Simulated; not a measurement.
# MnPt3: convergence and cost, part 3 of 4

This session on MnPt3 sets out to see how the mixing preconditioner moves the results.

DFT PBEsol, scalar-relativistic, plane waves, PAW. Earlier steps stand in the parts before.

### Step 5. Mixing preconditioner set to kerker-dos

Contents of input.yaml:

```yaml
crystal:
  lattice:
    - [3.897, 0.0, 0.0]
    - [0.0, 3.897, 0.0]
    - [0.0, 0.0, 3.897]
  atoms:
    - { symbol: Mn, position: [0.0, 0.0, 0.0], spin: 4.11 }
    - { symbol: Pt, position: [0.0, 0.5, 0.5], spin: 0.16 }
    - { symbol: Pt, position: [0.5, 0.0, 0.5], spin: 0.16 }
    - { symbol: Pt, position: [0.5, 0.5, 0.0], spin: 0.16 }
basis:
  ecutwfc: 420
kpoints:
  mp_grid: { grid: [12, 12, 12] }
hamiltonian:
  xc: pbesol
scf:
  occupations: { method: gaussian, width: 0.1 }
  mixing: { preconditioner: kerker_dos }
  max_iter: 120
  lower_state_search: "off"
  initial_density: { chi_scale: 0, normalization: atom }
output:
  forces: true
  stress: true
  eigenvalues: true
  populations: true
magnetization:
  spin_polarized: true
```

Started as:

```console
dft run input.yaml --threads 1 --pin off --max-ram 2560MiB --backend cpu --events-out ev --progress --plain --runs-dir out
```

Standard output:

```text
Warning: RAYON_NUM_THREADS=1 ignored (pool sized by the plan → 1); use --threads N
Engine: dft, x86_64-unknown-linux-gnu
Pseudopotentials: kind: paw
Pseudopotential: Mn, paw, valence charge 15, recommended cutoff 420 eV (normal), Mn.paw
Pseudopotential: Pt, paw, valence charge 18, recommended cutoff 420 eV (normal), Pt.paw
Functional definition: PBEsol
  exchange = pbesol_x
  correlation = pbesol_c
Crystal: 4 atoms, lattice volume = 59.182 Å³
Basis set: ecut = 420 eV, 1189 PW (Γ), exchange–correlation on 54×54×54 points (8 copies of the dense FFT grid, shifted against one another)
Bands: 45, of which v1, the nominal top of the filled ones, is band 35 counted from 1 (34 counted from 0)
Symmetry: 48 space group operations
Space group: Pm-3m (ITA 221), of the structure as read, at distance tolerance 3.9e-5 Å
Magnetic group: BNS 221.92 (UNI 1594), of the structure as read, at distance tolerance 3.9e-5 Å
k-points: 84 of 1728
Non-local potential: Mn, projectors of the file, l = 0: 3, l = 1: 2, l = 2: 3, l = 3: 1
Non-local potential: Pt, projectors of the file, l = 0: 3, l = 1: 2, l = 2: 2, l = 3: 1
PAW form: soft (Blöchl's): semilocal exchange-correlation on the pseudo side does not see the compensation charge
PAW frozen core: Mn, regenerated for the run's functional, and the local potential with it (the file was generated under x = pbe(κ = 0.804, μ = 0.2195149727645171), c = pbe(β = 0.06672455060314922))
PAW frozen core: Pt, regenerated for the run's functional, and the local potential with it (the file was generated under x = pbe(κ = 0.804, μ = 0.2195149727645171), c = pbe(β = 0.06672455060314922))
PAW one-centre angular grid: Mn, 590 points (default); XC on 64 Gauss nodes
PAW one-centre angular grid: Pt, 590 points (default); XC on 64 Gauss nodes
Initial density: superposition of atomic densities (neutral atoms: chi_scale 0, normalization atom)
Starting moments: Σ|m| = 4.59 μB on 4 of 4 sites
Initial wavefunctions: pseudopotential atomic-orbital guess
Functional: x = pbesol(κ = 0.804, μ = 0.12345679012345678), c = pbesol(β = 0.046)
spin=Collinear: DOS-adaptive Kerker preconditioning applied to the charge; magnetization (m = ρ↑ − ρ↓) channel mixes plain (no charge-response kernel on spin).
SCF iter   1: F=—  HF=-41024.735142 eV  |F-HF|=—  |Δ(HF+E_count)|=         —  Δρ=1.55e-1 (↑7.08e-2 ↓1.55e-1)  dr2=4.03e1  dr2_m=1.67e0  M=3.488 μB ∫|m|=3.532 μB  β_m=0.30  ethr=3.10e-3  ⟨swp⟩=5.4  Hψ=24283  notcnv=0  defer=111
SCF iter   2: F=—  HF=-41022.262032 eV  |F-HF|=—  |Δ(HF+E_count)|=    2.47e0  Δρ=4.80e-2 (↑4.80e-2 ↓3.93e-2)  dr2=3.31e0  dr2_m=8.62e-2  M=4.042 μB ∫|m|=4.122 μB  β_m=0.30  ethr=3.10e-3  ⟨swp⟩=2.9  Hψ=14221  notcnv=0  defer=563
SCF iter   3: F=—  HF=-41021.758406 eV  |F-HF|=—  |Δ(HF+E_count)|=   5.04e-1  Δρ=2.83e-2 (↑2.54e-2 ↓2.83e-2)  dr2=1.67e0  dr2_m=3.52e-2  M=4.160 μB ∫|m|=4.261 μB  β_m=0.30  ethr=3.10e-3  ⟨swp⟩=2.1  Hψ=10804  notcnv=0  defer=625
SCF iter   4: F=—  HF=-41021.391125 eV  |F-HF|=—  |Δ(HF+E_count)|=   3.67e-1  Δρ=1.52e-2 (↑1.52e-2 ↓1.21e-2)  dr2=6.27e-2  dr2_m=7.78e-2  M=4.200 μB ∫|m|=4.333 μB  β_m=0.30  ethr=2.43e-3  ⟨swp⟩=2.1  Hψ=11705  notcnv=0  defer=621
SCF iter   5: F=—  HF=-41021.428947 eV  |F-HF|=—  |Δ(HF+E_count)|=   3.78e-2  Δρ=1.35e-2 (↑5.27e-3 ↓1.35e-2)  dr2=1.05e-1  dr2_m=3.21e-2  M=4.158 μB ∫|m|=4.306 μB  β_m=0.30  ethr=9.08e-5  ⟨swp⟩=2.0  Hψ=13266  notcnv=0  defer=629
SCF iter   6: F=—  HF=-41021.434303 eV  |F-HF|=—  |Δ(HF+E_count)|=   5.36e-3  Δρ=8.11e-3 (↑5.79e-3 ↓8.11e-3)  dr2=6.15e-3  dr2_m=2.56e-2  M=4.186 μB ∫|m|=4.345 μB  β_m=0.30  ethr=9.08e-5  ⟨swp⟩=2.2  Hψ=10079  notcnv=0  defer=629
SCF iter   7: F=—  HF=-41021.443065 eV  |F-HF|=—  |Δ(HF+E_count)|=   8.76e-3  Δρ=6.53e-3 (↑6.53e-3 ↓4.99e-3)  dr2=2.17e-3  dr2_m=1.77e-2  M=4.197 μB ∫|m|=4.367 μB  β_m=0.30  ethr=8.91e-6  ⟨swp⟩=2.0  Hψ=11411  notcnv=0  defer=629
SCF iter   8: F=—  HF=-41021.448553 eV  |F-HF|=—  |Δ(HF+E_count)|=   5.49e-3  Δρ=4.98e-3 (↑4.98e-3 ↓3.90e-3)  dr2=1.77e-3  dr2_m=1.06e-2  M=4.200 μB ∫|m|=4.377 μB  β_m=0.30  ethr=3.14e-6  ⟨swp⟩=2.0  Hψ=13518  notcnv=0  defer=629
Mixer restart at iter 8: flushing history
spin-set hold released at iteration 8 (site moments contracting): the magnetisation degrees of freedom join the quasi-Newton model from the next iteration; the mixer history was flushed
SCF iter   9: F=—  HF=-41021.451365 eV  |F-HF|=—  |Δ(HF+E_count)|=   2.81e-3  Δρ=3.61e-3 (↑3.09e-3 ↓3.61e-3)  dr2=1.81e-4  dr2_m=6.05e-3  M=4.197 μB ∫|m|=4.381 μB  β_m=0.65  ethr=2.56e-6  ⟨swp⟩=2.1  Hψ=9118  notcnv=0  defer=629
SCF iter  10: F=—  HF=-41021.455981 eV  |F-HF|=—  |Δ(HF+E_count)|=   4.62e-3  Δρ=2.77e-3 (↑2.77e-3 ↓4.60e-4)  dr2=4.12e-3  dr2_m=1.06e-3  M=4.201 μB ∫|m|=4.400 μB  β_m=0.61  ethr=2.62e-7  ⟨swp⟩=2.4  Hψ=13771  notcnv=0  defer=629
SCF iter  11: F=—  HF=-41021.455592 eV  |F-HF|=—  |Δ(HF+E_count)|=   3.89e-4  Δρ=2.40e-4 (↑1.47e-4 ↓2.40e-4)  dr2=8.94e-5  dr2_m=1.21e-5  M=4.196 μB ∫|m|=4.401 μB  β_m=0.71  ethr=2.62e-7  ⟨swp⟩=2.1  Hψ=12951  notcnv=0  defer=629
SCF iter  12: F=—  HF=-41021.455615 eV  |F-HF|=—  |Δ(HF+E_count)|=   2.27e-5  Δρ=1.54e-4 (↑1.54e-4 ↓5.46e-5)  dr2=1.35e-5  dr2_m=2.00e-6  M=4.195 μB ∫|m|=4.400 μB  β_m=0.86  ethr=1.30e-7  ⟨swp⟩=1.7  Hψ=7958  notcnv=0  defer=629
SCF iter  13: F=—  HF=-41021.455615 eV  |F-HF|=—  |Δ(HF+E_count)|=   6.08e-9  Δρ=2.88e-5 (↑2.88e-5 ↓2.18e-5)  dr2=5.90e-7  dr2_m=1.40e-7  M=4.194 μB ∫|m|=4.399 μB  β_m=0.93  ethr=1.96e-8  ⟨swp⟩=2.0  Hψ=8460  notcnv=0  defer=629
SCF iter  14: F=—  HF=-41021.455615 eV  |F-HF|=—  |Δ(HF+E_count)|=   5.18e-8  Δρ=2.14e-5 (↑2.14e-5 ↓1.70e-5)  dr2=9.37e-7  dr2_m=3.60e-8  M=4.194 μB ∫|m|=4.399 μB  β_m=0.93  ethr=8.54e-10  ⟨swp⟩=2.0  Hψ=12122  notcnv=0  defer=629
SCF iter  15: F=-41021.455615 eV  HF=-41021.455615 eV  |F-HF|=1.92e-9  |Δ(HF+E_count)|=   9.20e-8  Δρ=1.17e-6 (↑1.17e-6 ↓9.58e-7)  dr2=2.49e-9  dr2_m=3.38e-10  M=4.194 μB ∫|m|=4.399 μB  ethr=1.45e-10  ⟨swp⟩=8.2  Hψ=30777  notcnv=0
SCF 1 converged in 15 iterations: F = -41021.455615 eV  dr2 = 2.49e-9
SCF converged after 15 iterations
Magnetization: 4.1937 μB (36.5968 up, 32.4032 down)
Absolute magnetization: 4.4008 μB (∫|ρ↑−ρ↓|, with the PAW one-centre terms)
Spin contamination: 0.2153 ħ² per cell (⟨S²⟩ above its minimum at these occupations)
Per-site moments (μB) at R_I (Å): [(3.7343532115941316, 1.1366829895921402), (0.14519055531731478, 1.1366829895921402), (0.14519055531731376, 1.1366829895921402), (0.14519055531731426, 1.1366829895921402)]
Free energy (F): -41021.455615 eV
Harris-Foulkes:  -41021.455615 eV  (|F-HF|=1.92e-9)
Internal energy: -41021.440165 eV  (E = F + TS)
E sigma→0 (E₀):  -41021.447890 eV
Entropy (-TS):   -0.015450 eV (-3.862 meV/atom)
Fermi energy:    21.340772 eV
--- Per-component energies (eV) ---
  E_band       = -636.672231
  E_kinetic    = 2215.028212
  E_local      = -6253.636196  (includes V_loc(G=0)·N_el)
  E_nonlocal   = 855.643123
  E_hartree    = 2386.717332
  E_xc         = -893.666407
  E_vxc        = -1051.991992  (∫ρ·V_xc dr)
  E_paw        = -29222.225535  (= ΣΔE_a)
  E_vpaw       = -1175.151654  (= ΣTr[D̂ρ^β])
  E_aug_tail   = 0.000526  (compensation charges beyond the density's cutoff)
  E_ewald      = -10110.331814
  E_core_change = 1.030594  (= ΣΔE_core)
  E_smearing   = -0.015450  (= −TS)
  E_closure    = 0.000000  (closes the sum)
  Σ components = -41021.455615   (vs F -41021.455615, Δ=0.00e0)
--- Forces (eV/Å), atoms counted from 1 ---
  atom   1  Mn    -0.00000000    -0.00000000    -0.00000000
  atom   2  Pt     0.00000000     0.00000000     0.00000000
  atom   3  Pt     0.00000000    -0.00000000     0.00000000
  atom   4  Pt     0.00000000     0.00000000    -0.00000000
  max |Σ_I F_I| component: 2.44e-28 eV/Å
--- Stress (GPa, compression-positive) ---
       -4.428839      -0.000000       0.000000
        0.000000      -4.428839       0.000000
        0.000000       0.000000      -4.428839
  P = ⅓ Tr σ = -4.4288 GPa (-44.288 kbar)
--- Band table (eV; the first three rows and the last of 168) ---
  k-point 0 ↑: bands = ["-77.2110", "-77.1746", "-77.1746", "-59.3589", "-31.5693", "-31.5693", "-31.5693", "-31.3294", "-31.3294", "-31.3294", "-31.2271", "-31.2271", "-31.2271", "-28.2185", "-28.2185", "-28.2185", "11.4913", "14.3213", "14.9350", "14.9350", "15.1433", "15.1433", "15.1433", "17.9897", "17.9897", "17.9897", "19.7562", "19.7562", "20.9776", "20.9776", "21.1797", "21.1797", "21.1797", "21.4557", "21.9173", "21.9173", "21.9173", "23.0447", "23.0447", "23.0447", "29.7177", "29.7177", "31.4837", "32.3179", "32.3179"]
  k-point 1 ↑: bands = ["-77.2105", "-77.1752", "-77.1746", "-59.3589", "-31.5660", "-31.5660", "-31.5637", "-31.3303", "-31.3303", "-31.3296", "-31.2331", "-31.2295", "-31.2295", "-28.2190", "-28.2187", "-28.2187", "11.5821", "14.3802", "14.9625", "15.0075", "15.1766", "15.1967", "15.1967", "17.9370", "18.0264", "18.0264", "19.7024", "19.7756", "20.8896", "20.8896", "20.8908", "20.9433", "21.1787", "21.3749", "21.5579", "21.5579", "21.9175", "22.6037", "23.6467", "23.6467", "29.6619", "29.9012", "31.5931", "32.3743", "32.3743"]
  k-point 2 ↑: bands = ["-77.2089", "-77.1768", "-77.1746", "-59.3589", "-31.5566", "-31.5566", "-31.5473", "-31.3332", "-31.3332", "-31.3303", "-31.2505", "-31.2359", "-31.2359", "-28.2204", "-28.2192", "-28.2192", "11.8499", "14.5479", "15.0364", "15.2184", "15.2743", "15.3562", "15.3562", "17.7868", "18.1342", "18.1342", "19.5449", "19.8321", "20.1514", "20.1514", "20.6462", "20.8181", "21.1581", "21.1581", "21.1651", "21.1762", "21.5847", "21.9181", "24.6666", "24.6666", "29.5074", "29.8141", "32.2898", "32.2898", "32.5672"]
  k-point 83 ↓: bands = ["-77.0888", "-77.0888", "-77.0888", "-55.3233", "-31.5954", "-31.3854", "-31.3854", "-31.3854", "-31.1602", "-31.1602", "-31.0909", "-31.0909", "-31.0909", "-24.2623", "-24.2623", "-24.2623", "14.6496", "14.6496", "14.6496", "14.8361", "17.5530", "17.5530", "17.5530", "18.5682", "18.5682", "18.5682", "19.3289", "19.3289", "20.8950", "20.9781", "20.9781", "20.9781", "21.5938", "21.5938", "21.5938", "23.2940", "23.2940", "23.2940", "23.6859", "23.6859", "27.2944", "27.2944", "27.2944", "29.6522", "36.1003"]
--- Löwdin populations: 4 sites ---
  site symbol       q [e]    m [muB]
     0     Mn     14.4670     3.8383
     1     Pt     17.9534     0.1383
     2     Pt     17.9534     0.1383
     3     Pt     17.9534     0.1383
  spilling = 0.009753 (of n_electrons = 69.000000)
```

Run time: 30 s. Hardware: 1 thread of Intel Xeon Platinum 8124M at 3.00GHz (Skylake/Cascade Lake), shared host; peak memory 0.58 GiB.

This run gives -10255.3620 eV/atom at zero smearing, pressure -4.43 GPa and no gap on the mesh. Site moments in spheres: Mn +3.73, Pt +0.15 (×3) μB; cell moment 4.19 μB.

(Part 3 of 4 ends here.)
